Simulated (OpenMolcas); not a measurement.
# Ru⁴⁺ among point charges: CASSCF and CASPT2 levels and susceptibility, part 2 of 2

Aim: the splitting of the states of Ru⁴⁺ in the field of 6 point charges, its lowest levels with spin-orbit coupling and its magnetic susceptibility.

OpenMolcas 26.06; ANO-RCC-VDZP, DKH2, active space 4 electrons in 5 orbitals (4d), orbitals: per spin and parity. Surroundings: 6 point charges of -1 e arranged as a tetragonal octahedron (D4h), 2.39 Å from the ion, with the axial distance 2.079 Å. The steps go on from the part before.

## Step 7: CASPT2: IPEA 0.25, imaginary shift 0.1 (closed shells correlated: 4s 4p)

The input, a.inp:

```
>>> COPY JOB001 $Project.JobIph
&CASPT2
Multistate=5 1 2 3 4 5
NoMult
Frozen=8 6
IPEA=0.25
Imaginary=0.1
MaxIter=60
WThr=0.0 0.3 0.05
PrWF=0.5
NoMix
>>> COPY JOB002 $Project.JobIph
&CASPT2
Multistate=45 1 2 3 4 5 6 7 8 9 10 11 12 13 14 15 16 17 18 19 20 21 22
23 24 25 26 27 28 29 30 31 32 33 34 35 36 37 38 39 40 41 42 43 44 45
NoMult
Frozen=8 6
IPEA=0.25
Imaginary=0.1
MaxIter=60
WThr=0.0 0.3 0.05
PrWF=0.5
NoMix
>>> COPY JOB003 $Project.JobIph
&CASPT2
Multistate=50 1 2 3 4 5 6 7 8 9 10 11 12 13 14 15 16 17 18 19 20 21 22
23 24 25 26 27 28 29 30 31 32 33 34 35 36 37 38 39 40 41 42 43 44 45 46
47 48 49 50
NoMult
Frozen=8 6
IPEA=0.25
Imaginary=0.1
MaxIter=60
WThr=0.0 0.3 0.05
PrWF=0.5
NoMix
```

Standard output:

```text
Orbital specifications:
      -----------------------

      Symmetry species                           1   2
                                                ag  au
      Frozen orbitals                            8   6
      Inactive orbitals                          1   3
      Active orbitals                            5   0
      Secondary orbitals                         7  13
      Deleted orbitals                           0   0
      Number of basis functions                 21  22
Type of calculation                        SS-CASPT2
      Fock operator                              state-specific
      IPEA shift                                 0.25
      Real shift                                 0.00
      Imaginary shift                            0.10
      The input orbitals will be transformed to quasi-canonical
Reference energy:       -4529.5147071707
      E2 (Non-variational):      -0.2187594531
      Shift correction:          -0.0000970657
      E2 (Variational):          -0.2188565189
      Total energy:           -4529.7335636895
      Residual norm:              0.0000000715
      Reference weight:           0.95719
      Contributions to the CASPT2 correlation energy
      Active & Virtual Only:         -0.0304637846
      One Inactive Excited:          -0.1085984053
      Two Inactive Excited:          -0.0796972632
Reference energy:       -4529.5002004853
      E2 (Non-variational):      -0.2184953106
      Shift correction:          -0.0000968291
      E2 (Variational):          -0.2185921397
      Total energy:           -4529.7187926250
      Residual norm:              0.0000000835
      Reference weight:           0.95725
      Contributions to the CASPT2 correlation energy
      Active & Virtual Only:         -0.0303018521
      One Inactive Excited:          -0.1086499993
      Two Inactive Excited:          -0.0795434592
::    CASPT2 Root  1     Total energy:  -4529.73356369
::    CASPT2 Root  2     Total energy:  -4529.71879263
::    CASPT2 Root  3     Total energy:  -4529.71879263
::    CASPT2 Root  4     Total energy:  -4529.71893634
::    CASPT2 Root  5     Total energy:  -4529.71105638
Orbital specifications:
      -----------------------

      Symmetry species                           1   2
                                                ag  au
      Frozen orbitals                            8   6
      Inactive orbitals                          1   3
      Active orbitals                            5   0
      Secondary orbitals                         7  13
      Deleted orbitals                           0   0
      Number of basis functions                 21  22
Type of calculation                        SS-CASPT2
      Fock operator                              state-specific
      IPEA shift                                 0.25
      Real shift                                 0.00
      Imaginary shift                            0.10
      The input orbitals will be transformed to quasi-canonical
Reference energy:       -4529.4254175144
      E2 (Non-variational):      -0.2215423012
      Shift correction:          -0.0001012768
      E2 (Variational):          -0.2216435780
      Total energy:           -4529.6470610924
      Residual norm:              0.0000000289
      Reference weight:           0.95649
      Contributions to the CASPT2 correlation energy
      Active & Virtual Only:         -0.0293223689
      One Inactive Excited:          -0.1145107241
      Two Inactive Excited:          -0.0777092082
Reference energy:       -4529.4229527146
      E2 (Non-variational):      -0.2216830788
      Shift correction:          -0.0001015438
      E2 (Variational):          -0.2217846225
      Total energy:           -4529.6447373371
      Residual norm:              0.0000000284
      Reference weight:           0.95632
      Contributions to the CASPT2 correlation energy
      Active & Virtual Only:         -0.0287933786
      One Inactive Excited:          -0.1160168459
      Two Inactive Excited:          -0.0768728543
::    CASPT2 Root  1     Total energy:  -4529.64706109
::    CASPT2 Root  2     Total energy:  -4529.64473734
::    CASPT2 Root  3     Total energy:  -4529.64473733
::    CASPT2 Root  4     Total energy:  -4529.64514566
::    CASPT2 Root  5     Total energy:  -4529.64000918
::    CASPT2 Root  6     Total energy:  -4529.63979483
::    CASPT2 Root  7     Total energy:  -4529.63701683
::    CASPT2 Root  8     Total energy:  -4529.63701685
::    CASPT2 Root  9     Total energy:  -4529.63805037
::    CASPT2 Root 10     Total energy:  -4529.63588325
::    CASPT2 Root 11     Total energy:  -4529.63588325
::    CASPT2 Root 12     Total energy:  -4529.63064212
::    CASPT2 Root 13     Total energy:  -4529.63216909
::    CASPT2 Root 14     Total energy:  -4529.63216909
::    CASPT2 Root 15     Total energy:  -4529.63359698
::    CASPT2 Root 16     Total energy:  -4529.63007654
::    CASPT2 Root 17     Total energy:  -4529.63007654
::    CASPT2 Root 18     Total energy:  -4529.62823880
::    CASPT2 Root 19     Total energy:  -4529.62553417
::    CASPT2 Root 20     Total energy:  -4529.62174919
::    CASPT2 Root 21     Total energy:  -4529.62174918
::    CASPT2 Root 22     Total energy:  -4529.62030838
::    CASPT2 Root 23     Total energy:  -4529.62030837
::    CASPT2 Root 24     Total energy:  -4529.61974011
::    CASPT2 Root 25     Total energy:  -4529.61962716
::    CASPT2 Root 26     Total energy:  -4529.61936016
::    CASPT2 Root 27     Total energy:  -4529.61383297
::    CASPT2 Root 28     Total energy:  -4529.61382645
::    CASPT2 Root 29     Total energy:  -4529.60984097
::    CASPT2 Root 30     Total energy:  -4529.60984097
Orbital specifications:
      -----------------------

      Symmetry species                           1   2
                                                ag  au
      Frozen orbitals                            8   6
      Inactive orbitals                          1   3
      Active orbitals                            5   0
      Secondary orbitals                         7  13
      Deleted orbitals                           0   0
      Number of basis functions                 21  22
Type of calculation                        SS-CASPT2
      Fock operator                              state-specific
      IPEA shift                                 0.25
      Real shift                                 0.00
      Imaginary shift                            0.10
      The input orbitals will be transformed to quasi-canonical
Reference energy:       -4529.3841828272
      E2 (Non-variational):      -0.2247098494
      Shift correction:          -0.0001047697
      E2 (Variational):          -0.2248146191
      Total energy:           -4529.6089974463
      Residual norm:              0.0000009657
      Reference weight:           0.95527
      Contributions to the CASPT2 correlation energy
      Active & Virtual Only:         -0.0270538724
      One Inactive Excited:          -0.1232276183
      Two Inactive Excited:          -0.0744283586
Reference energy:       -4529.3839740144
      E2 (Non-variational):      -0.2248348368
      Shift correction:          -0.0001050802
      E2 (Variational):          -0.2249399170
      Total energy:           -4529.6089139314
      Residual norm:              0.0000009840
      Reference weight:           0.95518
      Contributions to the CASPT2 correlation energy
      Active & Virtual Only:         -0.0267917352
      One Inactive Excited:          -0.1240508102
      Two Inactive Excited:          -0.0739922914
::    CASPT2 Root  1     Total energy:  -4529.60899745
::    CASPT2 Root  2     Total energy:  -4529.60891393
::    CASPT2 Root  3     Total energy:  -4529.60193287
::    CASPT2 Root  4     Total energy:  -4529.60160392
::    CASPT2 Root  5     Total energy:  -4529.60160391
::    CASPT2 Root  6     Total energy:  -4529.60458577
::    CASPT2 Root  7     Total energy:  -4529.59658614
::    CASPT2 Root  8     Total energy:  -4529.59797926
::    CASPT2 Root  9     Total energy:  -4529.59459862
::    CASPT2 Root 10     Total energy:  -4529.59459862
::    CASPT2 Root 11     Total energy:  -4529.59676542
::    CASPT2 Root 12     Total energy:  -4529.59676543
::    CASPT2 Root 13     Total energy:  -4529.59557788
::    CASPT2 Root 14     Total energy:  -4529.59113986
::    CASPT2 Root 15     Total energy:  -4529.59113986
::    CASPT2 Root 16     Total energy:  -4529.59422584
::    CASPT2 Root 17     Total energy:  -4529.58746302
::    CASPT2 Root 18     Total energy:  -4529.58938812
::    CASPT2 Root 19     Total energy:  -4529.58006901
::    CASPT2 Root 20     Total energy:  -4529.58006900
::    CASPT2 Root 21     Total energy:  -4529.58119159
::    CASPT2 Root 22     Total energy:  -4529.57695621
::    CASPT2 Root 23     Total energy:  -4529.57520275
::    CASPT2 Root 24     Total energy:  -4529.57054509
::    CASPT2 Root 25     Total energy:  -4529.56439334
::    CASPT2 Root 26     Total energy:  -4529.56729167
::    CASPT2 Root 27     Total energy:  -4529.55868467
::    CASPT2 Root 28     Total energy:  -4529.55868468
::    CASPT2 Root 29     Total energy:  -4529.55410142
::    CASPT2 Root 30     Total energy:  -4529.55410142
```

This run took 5.7 s in all on 1 thread, shared host.

SS-CASPT2: lowest energy less the reference's lowest, -0.2189 hartree; reference weights 0.944 to 0.957.

States without spin-orbit coupling:

```csv
state,degeneracy,E (cm-1),free-ion L (%)
5A1,1,0,D (100)
5B1,1,3210,D (100)
5E,2,3242,D (100)
5B2,1,4940,D (100)
3A2,1,18985,H (76)
3A1,1,19406,H (91)
3E,2,19495,H (85)
3B1,1,20533,H (92)
3B2,1,20580,H (71)
3A2,1,20963,H (57)
3E,2,21190,H (82)
3E,2,21438,H (68)
3B1,1,21940,F (90)
3E,2,22254,H (37)
3A2,1,22589,H (47)
3E,2,22713,F (82)
3A1,1,23116,G (95)
3B2,1,23710,F (72)
3E,2,24540,F (61)
3E,2,24857,G (58)
3B1,1,24981,G (98)
3A2,1,25006,G (75)
3A1,1,25065,G (89)
3A2,1,26278,P (38)
```

With spin-orbit coupling:

```tsv
E (cm-1)	Degeneracy	Label	2S+1	g
0	1	A1	5	
180	2	E	5	0.00 0.00 3.95
630	1	B1	5	
640	1	B2	5	
2620	1	A2	5	
2840	1	A1	5	
3150	2	E	5	0.00 0.00 0.63
3460	1	B1	5	
3630	2	E	5	0.00 0.00 4.83
4140	1	B2	5	
4200	1	A2	5	
4350	2	E	5	0.00 0.00 6.93
4500	1	A1	5	
4910	2	E	5	0.00 0.00 1.98
5070	1	B1	5	
6100	1	B2	5	
6190	2	E	5	0.00 0.00 6.47
6380	1	A2	5	
6380	1	A1	5	
18270	1	A1	3	
18920	2	E	3	0.00 0.00 3.49
19220	1	B2	3	
19350	1	A2	3	
19360	1	A1	3
```

Powder χT (cm³ K/mol): 0.02 at 2 K, 0.06 at 5 K, 0.12 at 10 K, 0.23 at 20 K, 0.58 at 50 K, 1.02 at 100 K, 1.25 at 150 K, 1.39 at 200 K, 1.48 at 250 K, 1.55 at 300 K.

## Step 8: The methods side by side

A. CASSCF
B. SS-CASPT2, IPEA 0.25, imaginary shift 0.1 (closed shells correlated: 4s 4p)

```csv
method,ground state,first state of that spin (cm-1),first gap with spin-orbit (cm-1),χT at 300 K
A,5A1,5E 3184,172.5,1.56
B,5A1,5B1 3210,178.0,1.55
```

## Step 9: What came out

The summary covers parts 1 to 2.

| quantity | value |
| --- | --- |
| method | SS-CASPT2, IPEA 0.25, imaginary shift 0.1 (closed shells correlated: 4s 4p) |
| spin-free ground state | 5A1, 1-fold in its orbital part |
| first state of the same spin within the active space | 5B1 at 3210 cm⁻¹ |
| lowest level | 1-fold A1 |
| next level | 178.0 cm⁻¹ |
| χT at 300 K | 1.55 cm³ K/mol |
| effective moment at 300 K | 3.53 μB |

Cost by method:

```csv
method,time of its own steps,time with the reference
A. CASSCF,22 s,22 s
"B. SS-CASPT2, IPEA 0.25, imaginary shift 0.1, +4s 4p",5.7 s,28 s
```

Times are of one thread on a shared host.

What this shows: The spin-free ground state (5A1) comes to 100 % from free-ion D terms and keeps the highest spin of the shell. χT at 300 K is 1.55, against 3.01 cm³ K/mol for the spin alone, so spin-orbit coupling lowers it. An active space of the d shell alone favours high spin; real ions in strong fields can be low spin. The field of point charges can differ much from that of real complexes. With metal d orbitals alone active, the gaps between spin states are rough; where two lie within a few thousand cm-1, their order is open. This is an electrostatic model: the charges have no orbitals.
